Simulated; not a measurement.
# NbRu: scans of the energy surface, part 2 of 2

Aim: for NbRu, slide the crystal rigidly across a (1 0 0) plane.

DFT PBE, scalar-relativistic, plane waves, PAW.

### Step 11. Point f = 0.333

File input.yaml:

```yaml
crystal:
  lattice:
    - [0.0, -3.1733168104, 0.0]
    - [0.0, 0.0, -3.1733168104]
    - [9.5199504312, -1.0576664929, 1.0576664929]
  atoms:
    - { symbol: Nb, position: [-0.083319445, 0.083319445, 0.2499833333] }
    - { symbol: Nb, position: [-0.194419445, 0.194419445, 0.5833166667] }
    - { symbol: Nb, position: [-0.305519445, 0.305519445, 0.91665] }
    - { symbol: Ru, position: [0.472230555, 0.527769445, 0.0833166667] }
    - { symbol: Ru, position: [0.361130555, 0.638869445, 0.41665] }
    - { symbol: Ru, position: [0.250030555, 0.749969445, 0.7499833333] }
basis:
  ecutwfc: 420
kpoints:
  mp_grid: { grid: [19, 19, 7] }
hamiltonian:
  xc: pbe
scf:
  occupations: { method: gaussian, width: 0.15 }
output:
  forces: true
  stress: true
  eigenvalues: true
```

Launch:

```bash
$ dft run input.yaml --threads 2 --pin off --max-ram 5120MiB --backend cpu --events-out ev --progress --plain --runs-dir out
```

Standard output (excerpt; [...] marks lines left out):

```text
Warning: RAYON_NUM_THREADS=2 ignored (pool sized by the plan → 2); use --threads N
[...]
Pseudopotentials: kind: paw
Pseudopotential: Nb, paw, valence charge 13, recommended cutoff 420 eV (normal), Nb.paw
Pseudopotential: Ru, paw, valence charge 16, recommended cutoff 420 eV (normal), Ru.paw
Functional definition: PBE
[...]
Crystal: 6 atoms, lattice volume = 95.865 Å³
Basis set: ecut = 420 eV, 1889 PW (Γ), exchange–correlation on 48×48×144 points (8 copies of the dense FFT grid, shifted against one another)
Bands: 53, of which v1, the nominal top of the filled ones, is band 44 counted from 1 (43 counted from 0)
Symmetry: 2 space group operations
Space group: Cm (ITA 8), of the structure as read, at distance tolerance 4.6e-5 Å
k-points: 670 of 2527 (time reversal used)
[...]
SCF iter   1: F=—  HF=-31289.272845 eV  |F-HF|=—  |Δ(HF+E_count)|=         —  Δρ=6.21e-2  dr2=2.84e1  ethr=1.77e-3  ⟨swp⟩=4.6  Hψ=115257  notcnv=0
[...]
SCF iter   9: F=-31288.114548 eV  HF=-31288.114548 eV  |F-HF|=2.46e-8  |Δ(HF+E_count)|=   3.56e-8  Δρ=4.67e-6  dr2=4.16e-8  ethr=1.15e-10  ⟨swp⟩=9.6  Hψ=141018  notcnv=0
[...]
SCF converged after 9 iterations
Free energy (F): -31288.114548 eV
[...]
E sigma→0 (E₀):  -31288.076742 eV
Entropy (-TS):   -0.075611 eV (-12.602 meV/atom)
Fermi energy:    20.589605 eV
[...]
--- Forces (eV/Å), atoms counted from 1 ---
  atom   1  Nb     1.76038278     0.04239852    -0.04239852
  atom   2  Nb    -0.01159010     0.12547798    -0.12547798
  atom   3  Nb   -21.05914462    -7.48647792     7.48647792
  atom   4  Ru    20.52480783     7.38887948    -7.38887948
  atom   5  Ru     0.47417996     0.02550882    -0.02550882
  atom   6  Ru    -1.68861039    -0.09577921     0.09577921
[...]
--- Stress (GPa, compression-positive) ---
       72.633752      19.551047     -19.551047
       19.551045      10.881280      -5.648515
      -19.551045      -5.648515      10.881280
  P = ⅓ Tr σ = 31.4654 GPa (314.654 kbar)
--- Band table (eV; the first three rows and the last of 670) ---
[...]
```

Run time: 2.6 min. Hardware: 2 threads of Arm Neoverse V1, shared host; peak memory 2.1 GiB.

### Step 12. f = 0.500

File input.yaml:

```yaml
crystal:
  lattice:
    - [0.0, -3.1733168104, 0.0]
    - [0.0, 0.0, -3.1733168104]
    - [9.5199504312, -1.5866584052, 1.5866584052]
  atoms:
    - { symbol: Nb, position: [-0.1249916667, 0.1249916667, 0.2499833333] }
    - { symbol: Nb, position: [-0.2916583333, 0.2916583333, 0.5833166667] }
    - { symbol: Nb, position: [-0.458325, 0.458325, 0.91665] }
    - { symbol: Ru, position: [0.4583416667, 0.5416583333, 0.0833166667] }
    - { symbol: Ru, position: [0.291675, 0.708325, 0.41665] }
    - { symbol: Ru, position: [0.1250083333, 0.8749916667, 0.7499833333] }
basis:
  ecutwfc: 420
kpoints:
  mp_grid: { grid: [19, 19, 7] }
hamiltonian:
  xc: pbe
scf:
  occupations: { method: gaussian, width: 0.15 }
output:
  forces: true
  stress: true
  eigenvalues: true
```

Launch:

```bash
$ dft run input.yaml --threads 2 --pin off --max-ram 5120MiB --backend cpu --events-out ev --progress --plain --runs-dir out
```

Standard output (excerpt; [...] marks lines left out):

```text
Warning: crystal.symmetry: narrowed to the stabiliser of the k-point mesh — unitary ops 8 → 2; excluded 6 operations that carry a point of the 19×19×7 mesh (shift [0, 0, 0]) off the mesh (the run samples exactly the mesh kpoints.mp_grid names, as under crystal.symmetry.detect: false, and [...]
Warning: RAYON_NUM_THREADS=2 ignored (pool sized by the plan → 2); use --threads N
[...]
Pseudopotentials: kind: paw
Pseudopotential: Nb, paw, valence charge 13, recommended cutoff 420 eV (normal), Nb.paw
Pseudopotential: Ru, paw, valence charge 16, recommended cutoff 420 eV (normal), Ru.paw
Functional definition: PBE
[...]
Crystal: 6 atoms, lattice volume = 95.865 Å³
Basis set: ecut = 420 eV, 1875 PW (Γ), exchange–correlation on 48×48×144 points (8 copies of the dense FFT grid, shifted against one another)
Bands: 53, of which v1, the nominal top of the filled ones, is band 44 counted from 1 (43 counted from 0)
Symmetry: 2 space group operations
k-points: 670 of 2527 (time reversal used)
[...]
SCF iter   1: F=—  HF=-31286.230969 eV  |F-HF|=—  |Δ(HF+E_count)|=         —  Δρ=1.22e-1  dr2=1.18e2  ethr=1.77e-3  ⟨swp⟩=5.1  Hψ=132941  notcnv=0
[...]
SCF iter  10: F=-31281.810484 eV  HF=-31281.810484 eV  |F-HF|=5.05e-8  |Δ(HF+E_count)|=   1.24e-7  Δρ=5.33e-6  dr2=6.32e-8  ethr=1.15e-10  ⟨swp⟩=9.4  Hψ=150700  notcnv=0
[...]
SCF converged after 10 iterations
Free energy (F): -31281.810484 eV
[...]
E sigma→0 (E₀):  -31281.773735 eV
Entropy (-TS):   -0.073498 eV (-12.250 meV/atom)
Fermi energy:    20.484718 eV
[...]
--- Forces (eV/Å), atoms counted from 1 ---
  atom   1  Nb     2.40543235    -0.00001739     0.00001739
  atom   2  Nb     0.23672812    -0.00004218     0.00004218
  atom   3  Nb   -54.43425049    -0.00000085     0.00000085
  atom   4  Ru    53.98160106     0.00001032    -0.00001032
  atom   5  Ru     0.51574425     0.00000806    -0.00000806
  atom   6  Ru    -2.70545250     0.00004204    -0.00004204
[...]
--- Stress (GPa, compression-positive) ---
      167.572569       0.000576      -0.000576
        0.000576       5.893994      -0.002566
       -0.000576      -0.002566       5.893994
  P = ⅓ Tr σ = 59.7869 GPa (597.869 kbar)
--- Band table (eV; the first three rows and the last of 670) ---
[...]
```

Run time: 3.1 min. Hardware: 2 threads of Arm Neoverse V1, shared host; peak memory 2.2 GiB.

### Step 13. All points together

All points in order; energies are free energies above the reference cell:

```tsv
f	γ (mJ/m²)	shear traction (GPa)
0.000	0	0.0
0.167	1449	50.1
0.333	9303	167.7
0.500	19334	0.0
```

### Step 14. Outcome

What follows sums up all 2 parts.

| quantity | value |
| --- | --- |
| highest fault energy sampled (stacking-fault curve, step 4) | 2354 mJ/m² at f = 0.400 |
| largest shear traction sampled (stacking-fault curve, step 4) | 22.1 GPa |
| highest fault energy sampled (sliding across a plane, step 9) | 19334 mJ/m² at f = 0.500 |
| largest shear traction sampled (sliding across a plane, step 9) | 167.7 GPa |
| step 3, run with xc rpbe, ecutwfc left out (against step 2) | converged; the pressure goes from 0.1 to 3.6 GPa |

Stacking-fault curve, step 4: the highest point computed is 2354 mJ/m², at f = 0.400; the true top can lie between points. Nothing is relaxed, so these energies are upper bounds; letting the layers move apart would lower them. Where forces pass 15 eV/Å atoms stand far too close, the PAW spheres overlap strongly and those numbers are rough.
